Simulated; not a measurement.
**ZnO: stress in a strained cell**

ZnO is deformed so: zz strain of +2 %. What stress and forces result, by LAPW, PAW and all-electron datasets made for the crystal?

Program: an electronic-structure code. Level of theory: DFT LDA, scalar-relativistic. These are calculated values, not measurements.

### 1 The system as given

Symmetry: P6_3mc, No. 186, hexagonal system. The conventional cell has a = 3.249 Å, b = 3.249 Å, c = 5.204 Å, α = 90.00°, β = 90.00°, γ = 120.00°. Zn (site symmetry 3m) has 4 O at 1.97 to 1.99 Å in its first shell of neighbours. Around O (site symmetry 3m) lie 4 Zn at 1.97 to 1.99 Å.

As a file:

```cif
data_structure
_symmetry_space_group_name_H-M 'P6_3mc'
_symmetry_Int_Tables_number 186
_cell_length_a 3.2494
_cell_length_b 3.2494
_cell_length_c 5.2038
_cell_angle_alpha 90.000
_cell_angle_beta 90.000
_cell_angle_gamma 120.000
_cell_volume 47.58
loop_
_atom_site_label
_atom_site_type_symbol
_atom_site_symmetry_multiplicity
_atom_site_Wyckoff_symbol
_atom_site_fract_x
_atom_site_fract_y
_atom_site_fract_z
_atom_site_occupancy
Zn1 Zn 2 b 0.33333 0.66667 0.00000 1
O1 O 2 b 0.33333 0.66667 0.38210 1
```

The file gives the conventional cell by its symmetry; the runs use the cell typed in the input.

Atoms are numbered in the order of the input: Zn1, Zn2, O3, O4.

### 2 The deformed structure

Space group P6_3mc before, P6_3mc after.

### 3 All-electron LAPW

Contents of input.yaml:

```yaml
crystal:
  lattice:
    - [3.2493987239, 0.0, 0.0]
    - [-1.6246993619, 2.8140618419, 0.0]
    - [0.0, 0.0, 5.307876]
  atoms:
    - { symbol: Zn, position: [0.3333333333, 0.6666666667, 0.0] }
    - { symbol: Zn, position: [0.6666666667, 0.3333333333, 0.5] }
    - { symbol: O, position: [0.3333333333, 0.6666666667, 0.3821] }
    - { symbol: O, position: [0.6666666667, 0.3333333333, 0.8821] }
kpoints:
  mp_grid: { grid: [8, 8, 5] }
  band_path:
    path:
      - [0.0, 0.0, 0.0]
      - [0.5, 0.0, 0.0]
      - [0.3333333333, 0.3333333333, 0.0]
      - [0.0, 0.0, 0.0]
      - [0.0, 0.0, 0.5]
      - [0.5, 0.0, 0.5]
      - [0.3333333333, 0.3333333333, 0.5]
      - [0.0, 0.0, 0.5]
      - [0.5, 0.0, 0.5]
    npoints: 5
scf:
  occupations: { method: fermi_dirac, width: 0.01 }
hamiltonian:
  xc: lda
  pseudopotentials: { kind: all_electron, lapw: { basis_error: 0.0005 } }
output:
  forces: true
  stress: true
  eigenvalues: true
```

The run is started by

```
> dft run input.yaml --threads 1 --pin off --max-ram 4096MiB --backend cpu --events-out ev --progress --plain --runs-dir out
```

Log, shortened:

```text
LAPW: plane waves up to 10.991 Å⁻¹, error target 5.0e-4 eV per atom; small_component_spin mean_spin; O in spheres of 0.890 Å, 8 of its electrons in bands, Dirac shells []; Zn in spheres of 1.088 Å, 20 of its electrons in bands, Dirac shells []
[...]
Pseudopotentials: kind: all_electron
Pseudopotential: Zn, LAPW, valence charge 20, Koelling and Harmon's equation, gaussian nucleus
Pseudopotential: O, LAPW, valence charge 8, Koelling and Harmon's equation, gaussian nucleus
Functional definition: SPW92
[...]
Crystal: 4 atoms, lattice volume = 48.535 Å³
Basis set: ecut = 460.226924792088 eV, 1099 PW (Γ), exchange–correlation at level 2
Bands: 34, of which v1, the nominal top of the filled ones, is band 28 counted from 1 (27 counted from 0)
Symmetry: 12 space group operations
Space group: P63mc (ITA 186), of the structure as read, at distance tolerance 3.6e-5 Å
k-points: 30 of 320 (time reversal used)
[...]
SCF iter   1: F=—  HF=-101677.086310 eV  |F-HF|=—  |Δ(HF+E_count)|=         —  Δρ=1.07e-1  dr2=6.83e0  ethr=1.22e-2  ⟨swp⟩=2.0  Hψ=6430  notcnv=0
[...]
the basis was enlarged: its passes take 316.0 KiB over the memory plan, 1 of 1 planned eigensolver slots
[...]
SCF iter   9: F=-101674.037532 eV  HF=-101674.037532 eV  |F-HF|=1.73e-8  |Δ(HF+E_count)|=   4.08e-8  Δρ=7.25e-6  dr2=3.19e-8  ethr=1.26e-9  ⟨swp⟩=2.0  Hψ=2910  notcnv=0
[...]
NSCF: frozen V_eff on 41 k-points
SCF converged after 9 iterations
Free energy (F): -101674.037532 eV
[...]
E sigma→0 (E₀):  -101674.037532 eV
Fermi energy:    8.665212 eV
[...]
--- Forces (eV/Å), atoms counted from 1 ---
  atom   1  Zn    -0.00000000     0.00000000     0.14710554
  atom   2  Zn    -0.00000000    -0.00000000     0.14710554
  atom   3  O     -0.00000000     0.00000000    -0.14712116
  atom   4  O      0.00000000    -0.00000000    -0.14712116
[...]
--- Stress (GPa, compression-positive) ---
       -8.344590       0.000000       0.000000
        0.000000      -8.344590       0.000000
        0.000000       0.000000     -11.359604
  P = ⅓ Tr σ = -9.3496 GPa (-93.496 kbar)
--- Band table (eV; the first three rows and the last of 30) ---
[...]
```

Wall time 18 s (1 thread of AMD EPYC 9R45 (Zen 5), shared host); peak memory 0.45 GiB.

Read from it: pressure -9.35 GPa; gap 0.69 eV, direct at Γ; largest force 0.147 eV/Å.

### 4 PAW with frozen cores

Contents of input.yaml:

```yaml
crystal:
  lattice:
    - [3.2493987239, 0.0, 0.0]
    - [-1.6246993619, 2.8140618419, 0.0]
    - [0.0, 0.0, 5.307876]
  atoms:
    - { symbol: Zn, position: [0.3333333333, 0.6666666667, 0.0] }
    - { symbol: Zn, position: [0.6666666667, 0.3333333333, 0.5] }
    - { symbol: O, position: [0.3333333333, 0.6666666667, 0.3821] }
    - { symbol: O, position: [0.6666666667, 0.3333333333, 0.8821] }
kpoints:
  mp_grid: { grid: [8, 8, 5] }
scf:
  occupations: { method: fermi_dirac, width: 0.01 }
hamiltonian:
  xc: lda
  pseudopotentials: { kind: paw }
output:
  forces: true
  stress: true
  eigenvalues: true
  efg: { contact_densities: true }
```

The run is started by

```
> dft run input.yaml --threads 1 --pin off --max-ram 4096MiB --backend cpu --events-out ev --progress --plain --runs-dir out
```

Log:

```text
Engine: dft
Pseudopotentials: kind: paw
Pseudopotential: Zn, paw, valence charge 12, recommended cutoff 420 eV (normal)
Pseudopotential: O, paw, valence charge 6, recommended cutoff 420 eV (normal)
Functional definition: SPW92
  exchange = slater_x
  correlation = pw_c
Crystal: 4 atoms, lattice volume = 48.535 Å³
Basis set: ecut = 420 eV, 953 PW (Γ)
Bands: 22, of which v1, the nominal top of the filled ones, is band 18 counted from 1 (17 counted from 0)
Symmetry: 12 space group operations
Space group: P63mc (ITA 186), of the structure as read, at distance tolerance 3.6e-5 Å
k-points: 30 of 320 (time reversal used)
Non-local potential: Zn, projectors of the file, l = 0: 2, l = 1: 2, l = 2: 3, l = 3: 1
Non-local potential: O, projectors of the file, l = 0: 2, l = 1: 2, l = 2: 1
PAW form: soft (Blöchl's): semilocal exchange-correlation on the pseudo side does not see the compensation charge
PAW frozen core: Zn, regenerated for the run's functional, and the local potential with it (the file was generated under x = pbe(κ = 0.804, μ = 0.2195149727645171), c = pbe(β = 0.06672455060314922))
PAW frozen core: O, regenerated for the run's functional, and the local potential with it (the file was generated under x = pbe(κ = 0.804, μ = 0.2195149727645171), c = pbe(β = 0.06672455060314922))
PAW one-centre angular grid: Zn, 590 points (default); XC on 64 Gauss nodes
PAW one-centre angular grid: O, 110 points (default); XC on 64 Gauss nodes
Initial density: superposition of atomic densities (neutral atoms: chi_scale 0, normalization atom), corrected by the library's trained network
Initial wavefunctions: pseudopotential atomic-orbital guess
Functional: x = slater, c = lda
SCF iter   1: F=—  HF=-7603.870621 eV  |F-HF|=—  |Δ(HF+E_count)|=         —  Δρ=1.88e-2  dr2=1.48e-1  ethr=1.77e-3  ⟨swp⟩=6.0  Hψ=2894  notcnv=0
preconditioner: auto → Resta (q_TF=auto, 2.596 Å⁻¹)  ε∞=7.7  [insulator: Δε(μ)=0.494 eV  Ē_g=12.381 eV  σ=0.010 eV  W_gap=1.00  n_scr=22 (ndim 8)  ℏωp=32.0 eV  f_vac=0.040  D(μ)=0.00/eV (n_scr^D=0)  ε∞_Penn≈7.7]
SCF iter   2: F=—  HF=-7603.833388 eV  |F-HF|=—  |Δ(HF+E_count)|=   3.72e-2  Δρ=3.96e-3  dr2=2.72e-3  ethr=4.10e-4  ⟨swp⟩=3.0  Hψ=1550  notcnv=0
SCF iter   3: F=—  HF=-7603.832633 eV  |F-HF|=—  |Δ(HF+E_count)|=   7.55e-4  Δρ=2.05e-3  dr2=1.20e-3  ethr=7.56e-6  ⟨swp⟩=3.0  Hψ=1309  notcnv=0
SCF iter   4: F=—  HF=-7603.832229 eV  |F-HF|=—  |Δ(HF+E_count)|=   4.04e-4  Δρ=3.05e-4  dr2=2.74e-5  ethr=3.32e-6  ⟨swp⟩=3.0  Hψ=1311  notcnv=0
SCF iter   5: F=—  HF=-7603.832240 eV  |F-HF|=—  |Δ(HF+E_count)|=   1.13e-5  Δρ=1.87e-4  dr2=1.26e-5  ethr=7.61e-8  ⟨swp⟩=2.0  Hψ=1140  notcnv=0
SCF iter   6: F=—  HF=-7603.832233 eV  |F-HF|=—  |Δ(HF+E_count)|=   7.51e-6  Δρ=5.09e-5  dr2=1.04e-6  ethr=3.49e-8  ⟨swp⟩=2.0  Hψ=1140  notcnv=0
SCF iter   7: F=—  HF=-7603.832232 eV  |F-HF|=—  |Δ(HF+E_count)|=   2.59e-7  Δρ=1.58e-5  dr2=1.09e-7  ethr=2.78e-10  ⟨swp⟩=5.8  Hψ=3099  notcnv=0
SCF iter   8: F=-7603.832232 eV  HF=-7603.832232 eV  |F-HF|=5.91e-10  |Δ(HF+E_count)|=   1.91e-9  Δρ=1.47e-6  dr2=1.36e-9  ethr=2.78e-10  ⟨swp⟩=4.6  Hψ=2598  notcnv=0
SCF 1 converged in 8 iterations: F = -7603.832232 eV  dr2 = 1.36e-9
SCF converged after 8 iterations
Free energy (F): -7603.832232 eV
Harris-Foulkes:  -7603.832232 eV  (|F-HF|=5.91e-10)
Internal energy: -7603.832232 eV  (E = F + TS)
E sigma→0 (E₀):  -7603.832232 eV
Fermi energy:    6.844208 eV
--- Per-component energies (eV) ---
  E_band       = 40.457072
  E_kinetic    = 608.230719
  E_local      = -4037.292469  (includes V_loc(G=0)·N_el)
  E_nonlocal   = 1343.762772
  E_hartree    = 1649.471540
  E_xc         = -412.974563
  E_vxc        = -289.742538  (∫ρ·V_xc dr)
  E_paw        = -3814.902200  (= ΣΔE_a)
  E_vpaw       = -883.450029  (= ΣTr[D̂ρ^β])
  E_aug_tail   = 0.004281  (compensation charges beyond the density's cutoff)
  E_ewald      = -2943.440439
  E_core_change = 3.308126  (= ΣΔE_core)
  E_smearing   = -0.000000  (= −TS)
  E_closure    = -0.000000  (closes the sum)
  Σ components = -7603.832232   (vs F -7603.832232, Δ=0.00e0)
--- Forces (eV/Å), atoms counted from 1 ---
  atom   1  Zn     0.00000000    -0.00000000     0.14428446
  atom   2  Zn     0.00000000     0.00000000     0.14428446
  atom   3  O      0.00000000     0.00000000    -0.14431804
  atom   4  O      0.00000000    -0.00000000    -0.14431804
  max |Σ_I F_I| component: 6.72e-5 eV/Å
--- Stress (GPa, compression-positive) ---
       -8.368119       0.000000       0.000000
       -0.000000      -8.368119       0.000000
        0.000000       0.000000     -11.340732
  P = ⅓ Tr σ = -9.3590 GPa (-93.590 kbar)
--- PAW observables at the nuclei: V_zz in 10²¹ V/m², potentials from the cell's mean, atoms counted from 1 ---
  atom   1  Zn V_zz =    +1.559826   η = 0.0000   by run symmetry: allowed
            electrostatic potential = -3944.432227 V   contact ρ = 165728.604724 e/Å³
  atom   2  Zn V_zz =    +1.559826   η = 0.0000   by run symmetry: allowed
            electrostatic potential = -3944.432227 V   contact ρ = 165728.604724 e/Å³
  atom   3  O  V_zz =    -0.140294   η = 0.0000   by run symmetry: allowed
            electrostatic potential = -622.936424 V   contact ρ = 2124.804763 e/Å³
  atom   4  O  V_zz =    -0.140294   η = 0.0000   by run symmetry: allowed
            electrostatic potential = -622.936424 V   contact ρ = 2124.804763 e/Å³
--- Band table (eV; the first three rows and the last of 30) ---
  k-point 0: bands = ["-11.1688", "-10.4569", "0.7791", "0.7791", "0.8705", "0.9238", "0.9458", "0.9458", "1.9146", "1.9146", "2.1070", "2.1070", "2.4218", "5.7763", "5.7763", "6.3680", "6.5018", "6.5018", "7.1797", "11.5302", "14.3524", "19.2125"]
  k-point 1: bands = ["-11.1046", "-10.5288", "0.7784", "0.7878", "0.7878", "0.8073", "0.9222", "0.9222", "1.9391", "1.9391", "2.0954", "2.0954", "2.8387", "5.6373", "5.8464", "5.8464", "6.4328", "6.4328", "8.0172", "11.1969", "14.6542", "18.7340"]
  k-point 2: bands = ["-10.9327", "-10.7129", "0.6458", "0.6853", "0.8181", "0.8181", "0.8689", "0.8689", "1.9973", "1.9973", "2.0575", "2.0575", "3.7047", "4.6721", "6.0294", "6.0294", "6.2537", "6.2537", "9.2118", "10.3436", "15.5229", "16.9390"]
  k-point 29: bands = ["-10.3103", "-10.2816", "0.7443", "0.8019", "1.0121", "1.1577", "1.4953", "1.4981", "1.9513", "1.9735", "2.3440", "2.3928", "2.6976", "2.8004", "3.6792", "4.2098", "5.0788", "5.2700", "13.3314", "13.6852", "14.5198", "14.8953"]
```

Wall time 1.7 s (1 thread of AMD EPYC 9R45 (Zen 5), shared host); peak memory 0.42 GiB.

Read from it: pressure -9.36 GPa; gap on the k mesh 0.68 eV; largest force 0.144 eV/Å; Vzz Zn1 1.56 (η = 0.00), O3 -0.14 (η = 0.00) (10²¹ V/m²).

### 5 All-electron PAW on datasets made for the crystal

input.yaml, as its differences from that of step 4:

```diff
@@ -16,3 +16,3 @@
   xc: lda
-  pseudopotentials: { kind: paw }
+  pseudopotentials: { kind: all_electron, datasets: crystal }
 output:
```

The run is started by

```
> dft run input.yaml --threads 1 --pin off --max-ram 4096MiB --backend cpu --events-out ev --progress --plain --runs-dir out
```

Log:

```text
hamiltonian.pseudopotentials.datasets: crystal makes datasets for this crystal and solves the spheres of its atoms anew in each pass: cutoff 460.0 eV, the density's 1840.0 eV; for an error of 0.50 meV an atom under PBE, 2.0 meV for the cell; an energy difference from a run of another recipe may be off by several times the error for the cell, under r2SCAN by more, where some 0.1 meV an atom stays at smaller errors; O in spheres of 0.905 Å, 6 of its electrons in bands; Zn in spheres of 1.064 Å, 12 of its electrons in bands, 8 on its site; only band paths and densities of states list, in semicore columns, the levels of the semicore shells that are solved separately: 3s of Zn, 3p of Zn
Engine: dft
Pseudopotentials: kind: all_electron
Pseudopotential: Zn, paw, valence charge 20, recommended cutoff 460 eV (normal), Koelling and Harmon's equation, gaussian nucleus
Pseudopotential: O, paw, valence charge 6, recommended cutoff 460 eV (normal), Koelling and Harmon's equation, gaussian nucleus
Functional definition: SPW92
  exchange = slater_x
  correlation = pw_c
Crystal: 4 atoms, lattice volume = 48.535 Å³
Basis set: ecut = 460 eV, 1099 PW (Γ)
Bands: 22, of which v1, the nominal top of the filled ones, is band 18 counted from 1 (17 counted from 0)
Symmetry: 12 space group operations
Space group: P63mc (ITA 186), of the structure as read, at distance tolerance 3.6e-5 Å
k-points: 30 of 320 (time reversal used)
Non-local potential: Zn, projectors of the file, l = 0: 1, l = 1: 1, l = 2: 2
Non-local potential: O, projectors of the file, l = 0: 1, l = 1: 2
PAW form: soft (Blöchl's): semilocal exchange-correlation on the pseudo side does not see the compensation charge
PAW one-centre angular grid: Zn, 590 points (default); XC on its mesh's 1839 points in the sphere
PAW one-centre angular grid: O, 110 points (default); XC on its mesh's 1911 points in the sphere
Initial density: superposition of atomic densities (neutral atoms: chi_scale 0, normalization atom)
Initial wavefunctions: pseudopotential atomic-orbital guess
Functional: x = slater, c = lda
iter 1 solved again at ethr=2.76e-2 eV; its pass at ethr=1.00e-1 eV (dr2=9.93e0 eV) is discarded
SCF iter   1: F=—  HF=-101676.817557 eV  |F-HF|=—  |Δ(HF+E_count)|=         —  Δρ=1.38e-1  dr2=1.00e1  ethr=2.76e-2  ⟨swp⟩=2.1  Hψ=3386  notcnv=0
preconditioner: auto → Resta (q_TF=auto, 2.596 Å⁻¹)  ε∞=7.8  [insulator: Δε(μ)=1.477 eV  Ē_g=12.306 eV  σ=0.010 eV  W_gap=1.00  n_scr=22 (ndim 8)  ℏωp=32.0 eV  f_vac=0.000  D(μ)=0.00/eV (n_scr^D=0)  ε∞_Penn≈7.8]
iter 2 solved again at ethr=1.35e-3 eV; its pass at ethr=2.76e-2 eV (dr2=4.84e-1 eV) is discarded
SCF iter   2: F=—  HF=-101674.251193 eV  |F-HF|=—  |Δ(HF+E_count)|=    2.57e0  Δρ=4.46e-2  dr2=4.82e-1  ethr=1.35e-3  ⟨swp⟩=2.5  Hψ=2907  notcnv=0  defer=4
SCF iter   3: F=—  HF=-101674.098892 eV  |F-HF|=—  |Δ(HF+E_count)|=   1.52e-1  Δρ=2.40e-2  dr2=2.05e-1  ethr=1.34e-3  ⟨swp⟩=2.0  Hψ=1321  notcnv=0  defer=1
SCF iter   4: F=—  HF=-101674.080851 eV  |F-HF|=—  |Δ(HF+E_count)|=   1.80e-2  Δρ=1.51e-2  dr2=5.93e-2  ethr=5.69e-4  ⟨swp⟩=3.2  Hψ=2022  notcnv=0  defer=2
SCF iter   5: F=—  HF=-101674.036601 eV  |F-HF|=—  |Δ(HF+E_count)|=   4.42e-2  Δρ=4.09e-3  dr2=5.40e-3  ethr=1.65e-4  ⟨swp⟩=3.0  Hψ=1740  notcnv=0
SCF iter   6: F=—  HF=-101674.037975 eV  |F-HF|=—  |Δ(HF+E_count)|=   1.37e-3  Δρ=6.31e-4  dr2=2.71e-4  ethr=1.50e-5  ⟨swp⟩=2.5  Hψ=1336  notcnv=0  defer=3
SCF iter   7: F=—  HF=-101674.038008 eV  |F-HF|=—  |Δ(HF+E_count)|=   3.25e-5  Δρ=2.95e-4  dr2=4.34e-5  ethr=7.54e-7  ⟨swp⟩=2.6  Hψ=1552  notcnv=0  defer=3
SCF iter   8: F=—  HF=-101674.038023 eV  |F-HF|=—  |Δ(HF+E_count)|=   1.50e-5  Δρ=6.32e-5  dr2=1.50e-6  ethr=1.21e-7  ⟨swp⟩=3.0  Hψ=1337  notcnv=0
SCF iter   9: F=—  HF=-101674.038023 eV  |F-HF|=—  |Δ(HF+E_count)|=   3.24e-8  Δρ=1.44e-5  dr2=1.08e-7  ethr=4.16e-9  ⟨swp⟩=3.0  Hψ=1383  notcnv=0
SCF iter  10: F=-101674.038023 eV  HF=-101674.038023 eV  |F-HF|=8.35e-9  |Δ(HF+E_count)|=   9.94e-9  Δρ=4.69e-6  dr2=8.96e-9  ethr=2.99e-10  ⟨swp⟩=3.0  Hψ=1283  notcnv=0
SCF 1 converged in 10 iterations: F = -101674.038025 eV  dr2 = 8.96e-9
  Residual-converged pass: ⟨swp⟩=3.0  Hψ=1578  notcnv=0  max |occ|·‖R‖ = 6.6e-6 eV (tolerance 6.7e-6 eV)  dr2=9.21e-9  dr2_onsite=6.26e-9  max |Δocc| = 4.1e-21
SCF converged after 10 iterations
Free energy (F): -101674.038025 eV
Harris-Foulkes:  -101674.038025 eV  (|F-HF|=8.35e-9)
Internal energy: -101674.038025 eV  (E = F + TS)
E sigma→0 (E₀):  -101674.038025 eV
Past the cutoff: the bands carry plane waves up to 1.75 times it, of which those up to 1.5 times it add -0.000137 eV an atom, each by itself; the spheres take 0.000279 eV an atom off the energy for waves past 1.75 times it
By the cutoff:   a pressure is off by up to 0.009 GPa (1.2 times the spheres' own share and the shells' term, over an atom's volume, and 0.004 GPa: a bound that held against runs at twice the plane waves)
Past the cutoffs: a stress includes 0.0016 GPa for waves and charges beyond them, in addition to the slope of what the spheres take
In the spheres:  the bands' charges fall short by 7.6e-7 e at most (sound up to 1e-3), those of shells solved beside the bands by 7.9e-8 e (sound up to 5e-4)
Fermi energy:    8.665213 eV
--- Per-component energies (eV) ---
  The terms above E_closure are by the made datasets' own strengths, without shells solved beside the bands.
--- Forces (eV/Å), atoms counted from 1 ---
  atom   1  Zn    -0.00000000    -0.00000000     0.14713873
  atom   2  Zn    -0.00000000     0.00000000     0.14713873
  atom   3  O     -0.00000000     0.00000000    -0.14714303
  atom   4  O      0.00000000    -0.00000000    -0.14714303
  max |Σ_I F_I| component: 8.60e-6 eV/Å
--- Stress (GPa, compression-positive) ---
       -8.344111       0.000000       0.000000
        0.000000      -8.344111       0.000000
        0.000000       0.000000     -11.359248
  P = ⅓ Tr σ = -9.3492 GPa (-93.492 kbar)
  It holds what live shells' own plane waves past their cutoff add
--- PAW observables at the nuclei: V_zz in 10²¹ V/m², potentials from the cell's mean, atoms counted from 1 ---
  atom   1  Zn V_zz =    +1.523865   η = 0.0000   by run symmetry: allowed
            electrostatic potential = -3940.795280 V   contact ρ = 165797.033722 e/Å³
  atom   2  Zn V_zz =    +1.523865   η = 0.0000   by run symmetry: allowed
            electrostatic potential = -3940.795280 V   contact ρ = 165797.033722 e/Å³
  atom   3  O  V_zz =    -0.121206   η = 0.0000   by run symmetry: allowed
            electrostatic potential = -620.940331 V   contact ρ = 2125.315816 e/Å³
  atom   4  O  V_zz =    -0.121206   η = 0.0000   by run symmetry: allowed
            electrostatic potential = -620.940331 V   contact ρ = 2125.315816 e/Å³
--- Band table (eV; the first three rows and the last of 30) ---
  k-point 0: bands = ["-9.3431", "-8.6322", "2.5880", "2.5880", "2.6798", "2.7473", "2.7545", "2.7545", "3.7198", "3.7198", "3.9123", "3.9123", "4.2287", "7.5938", "7.5938", "8.1853", "8.3173", "8.3173", "9.0062", "13.3535"]
  k-point 1: bands = ["-9.2789", "-8.7039", "2.5970", "2.5970", "2.5982", "2.6176", "2.7310", "2.7310", "3.7443", "3.7443", "3.9007", "3.9007", "4.6488", "7.4551", "7.6639", "7.6639", "8.2494", "8.2494", "9.8432", "13.0215"]
  k-point 2: bands = ["-9.1071", "-8.8876", "2.4614", "2.4977", "2.6271", "2.6271", "2.6779", "2.6779", "3.8025", "3.8025", "3.8627", "3.8627", "5.5180", "6.4876", "7.8466", "7.8466", "8.0704", "8.0704", "11.0384", "12.1701"]
  k-point 29: bands = ["-8.4855", "-8.4568", "2.5589", "2.6173", "2.8239", "2.9702", "3.3051", "3.3082", "3.7560", "3.7780", "4.1494", "4.1977", "4.5096", "4.6126", "5.4964", "6.0274", "6.8981", "7.0893", "15.1539", "15.5081"]
```

It took 6.7 s on 1 thread of AMD EPYC 9R45 (Zen 5), shared host; peak memory 0.74 GiB.

In short: pressure -9.35 GPa; gap on the k mesh 0.69 eV; largest force 0.147 eV/Å; Vzz Zn1 1.52 (η = 0.00), O3 -0.12 (η = 0.00) (10²¹ V/m²).

### 6 Stress and forces compared

Stress (GPa, compression positive):

```tsv
method	xx	yy	zz	yz	xz	xy
LAPW	-8.34	-8.34	-11.36	0.00	0.00	0.00
PAW	-8.37	-8.37	-11.34	0.00	0.00	0.00
crystal datasets	-8.34	-8.34	-11.36	0.00	0.00	0.00
```

Forces (eV/Å):

```tsv
atom	LAPW x	LAPW y	LAPW z	PAW x	PAW y	PAW z	crystal datasets x	crystal datasets y	crystal datasets z
Zn1	0.000	0.000	0.147	0.000	0.000	0.144	0.000	0.000	0.147
Zn2	0.000	0.000	0.147	0.000	0.000	0.144	0.000	0.000	0.147
O3	0.000	0.000	-0.147	0.000	0.000	-0.144	0.000	0.000	-0.147
O4	0.000	0.000	-0.147	0.000	0.000	-0.144	0.000	0.000	-0.147
```

| method | pressure (GPa) | gap on the k mesh (eV) | largest force (eV/Å) | Vzz Zn1 (10²¹ V/m²) | Vzz O3 (10²¹ V/m²) | SCF cycles, by the record's count |
| --- | --- | --- | --- | --- | --- | --- |
| LAPW | -9.35 | 0.69 | 0.147 | – | – | 9 |
| PAW | -9.36 | 0.68 | 0.144 | 1.56 | -0.14 | 8 |
| crystal datasets | -9.35 | 0.69 | 0.147 | 1.52 | -0.12 | 10 |

### 7 Outcome

| quantity | value |
| --- | --- |
| pressure | LAPW -9.35, PAW -9.36, crystal datasets -9.35 GPa |
| largest shear or deviatoric stress (LAPW) | 2.01 GPa |

What this shows: The largest part of the stress beyond the pressure is 2.01 GPa in size, in the zz component; the atoms are carried along and not relaxed. No run of the undeformed cell stands beside it, so pressure and stress hold what the given cell had before the change, as far as its symmetry allows. PAW: stress within 0.03 GPa of LAPW, forces within 3 meV/Å. Crystal datasets: stress within 0.01 GPa of LAPW, forces within 1 meV/Å.
